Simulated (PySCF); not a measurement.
# UB3LYP/STO-3G run of CaCl (calcium monochloride)

What is the vertical ionisation energy of CaCl (calcium monochloride) at UB3LYP/STO-3G? The job is set up through a Python script.

The results are computed with PySCF 2.14.0.

11 further runs of the same task are left out: 11 set aside as unsound or not needed.

## (1) Starting point

CaCl has 2 atoms, charge 0, and is taken as a doublet. As SMILES, `[Cl][Ca]`. The shape comes from GFN2-xTB, which is rough for such elements, and wasn't checked as a minimum.

Bond lengths: Cl1–Ca2 2.364 Å.

## (2) A single-point energy at UB3LYP/STO-3G

File calc.py:

```python
# calcium monochloride
from pyscf import gto, dft

system = gto.Mole()
system.atom = '''
Cl     0.000000     0.000000     0.000000
Ca     0.000000     0.000000     4.468031
'''
system.charge = 0
system.spin = 1
system.basis = 'sto-3g'
system.verbose = 4
system.max_memory = 1860
system.unit = 'bohr'
system.build()

mf = dft.UKS(system)
mf.xc = 'b3lyp'
mf.conv_tol = 1e-10
mf.grids.level = 5
mf.kernel()
if not mf.converged:
    mf = mf.newton().run(mf.mo_coeff, mf.mo_occ)

etot = mf.e_tot
print('Final energy', etot)
```

Started as:

```console
$ OMP_NUM_THREADS=1 python calc.py
```

Standard output:

```text
PySCF version 2.14.0

[INPUT] num. atoms = 2
[INPUT] num. electrons = 37
[INPUT] charge = 0
[INPUT] spin (= nelec alpha-beta = 2S) = 1
[INPUT] symmetry False subgroup None
[INPUT] Mole.unit = bohr
[INPUT] Symbol           X                Y                Z      unit          X                Y                Z       unit  Magmom
[INPUT]  1 Cl     0.000000000000   0.000000000000   0.000000000000 AA    0.000000000000   0.000000000000   0.000000000000 Bohr   0.0
[INPUT]  2 Ca     0.000000000000   0.000000000000   2.364380182884 AA    0.000000000000   0.000000000000   4.468031000000 Bohr   0.0

nuclear repulsion = 76.0961595834944
number of shells = 12
number of NR pGTOs = 66
number of NR cGTOs = 22
basis = sto-3g
ecp = {}

******** <class 'pyscf.dft.uks.UKS'> ********
method = UKS
initial guess = minao
damping factor = 0
level_shift factor = 0
DIIS = <class 'pyscf.scf.diis.CDIIS'>
diis_start_cycle = 1
diis_space = 8
diis_damp = 0
SCF conv_tol = 1e-10
SCF conv_tol_grad = None
SCF max_cycles = 50
direct_scf = True
direct_scf_tol = 1e-13
number electrons alpha = 19  beta = 18
XC library pyscf.dft.libxc version 7.0.0
    S. Lehtola, C. Steigemann, M. J.T. Oliveira, and M. A.L. Marques.,  SoftwareX 7, 1–5 (2018)
XC functionals = b3lyp
    P. J. Stephens, F. J. Devlin, C. F. Chabalowski, and M. J. Frisch.,  J. Phys. Chem. 98, 11623 (1994)
radial grids:
    Treutler-Ahlrichs [JCP 102, 346 (1995); DOI:10.1063/1.469408] (M4) radial grids

becke partition: Becke, JCP 88, 2547 (1988); DOI:10.1063/1.454033
pruning grids: <function nwchem_prune>
grids dens level: 5
symmetrized grids: False
atomic radii adjust function: <function treutler_atomic_radii_adjust>
small_rho_cutoff = 0
Set gradient conv threshold to 1e-05
tot grids = 87784
init E= -1125.26394885176
[... the frontier-level lines of each cycle are left out ...]

cycle= 1 E= -1125.8853731916  delta_E= -0.621  |g|= 0.14  |ddm|= 1.52
cycle= 2 E= -1125.76357509739  delta_E= 0.122  |g|= 0.391  |ddm|= 1.67
cycle= 3 E= -1125.93778734159  delta_E= -0.174  |g|= 0.0258  |ddm|=  0.9
cycle= 4 E= -1125.93900817834  delta_E= -0.00122  |g|= 0.0022  |ddm|= 0.105
cycle= 5 E= -1125.93901525117  delta_E= -7.07e-06  |g|= 0.00062  |ddm|= 0.00751
cycle= 6 E= -1125.93901593677  delta_E= -6.86e-07  |g|= 6.85e-05  |ddm|= 0.00233
cycle= 7 E= -1125.93901594673  delta_E= -9.97e-09  |g|= 6.33e-06  |ddm|= 0.000337
cycle= 8 E= -1125.93901594692  delta_E= -1.85e-10  |g|= 4.51e-07  |ddm|= 6.54e-05
cycle= 9 E= -1125.93901594692  delta_E= -9.09e-13  |g|= 5.38e-08  |ddm|= 3.83e-06
Extra cycle  E= -1125.93901594692  delta_E= -4.55e-13  |g|= 3.18e-08  |ddm|= 3.79e-07
converged SCF energy = -1125.93901594692  <S^2> = 0.75107952  2S+1 = 2.0010792
Final energy -1125.93901594692
```

Run time: 4.2 s. Hardware: 1 thread of Intel Xeon Platinum 8259CL at 2.50GHz (Skylake/Cascade Lake), shared host; peak memory 0.19 GiB.

## (3) The singlet cation

File run.py:

```python
from pyscf import gto, dft

mol = gto.M(
    atom='''
Cl       0.000000       0.000000       0.000000
Ca       0.000000       0.000000       2.364380
''',
    verbose=3,
    spin=0,
    basis='sto-3g',
    charge=1,
    max_memory=1860,
)

mf = dft.RKS(mol)
mf.xc = 'b3lyp'
mf.grids.level = 5
mf.conv_tol = 1e-10
mf.kernel()
if not mf.converged:
    mf = mf.newton().run(mf.mo_coeff, mf.mo_occ)

e_tot = mf.e_tot
print('Final energy', e_tot)
```

Started as:

```console
$ OMP_NUM_THREADS=1 python run.py
```

Standard output:

```text
converged SCF energy = -1125.73637510211
Final energy -1125.7363751021114
```

Run time: 2.9 s. Hardware: 1 thread of Intel Xeon Platinum 8259CL at 2.50GHz (Skylake/Cascade Lake), shared host; peak memory 0.19 GiB.

## (4) Summary of results

At UB3LYP/STO-3G:

```
                                          quantity           value
                        doublet CaCl: total energy  -1125.93902 Eh
                       doublet CaCl: dipole moment          3.99 D
  doublet CaCl: HOMO energy (highest over α and β)        -3.07 eV
   doublet CaCl: LUMO energy (lowest over α and β)        -0.98 eV
                                doublet CaCl: ⟨S²⟩           0.751
                      singlet cation: total energy  -1125.73638 Eh
                       singlet cation: HOMO energy       -10.80 eV
                       singlet cation: LUMO energy        -7.85 eV
                     singlet cation: HOMO–LUMO gap         2.96 eV
vertical ionisation energy (to the singlet cation)        5.514 eV
```

In words: The vertical ionisation energy comes to 5.51 eV (532 kJ/mol). Only the singlet of the ionised species was computed; a triplet could lie lower. In a minimal basis such a difference can be off by several eV, whatever the method.
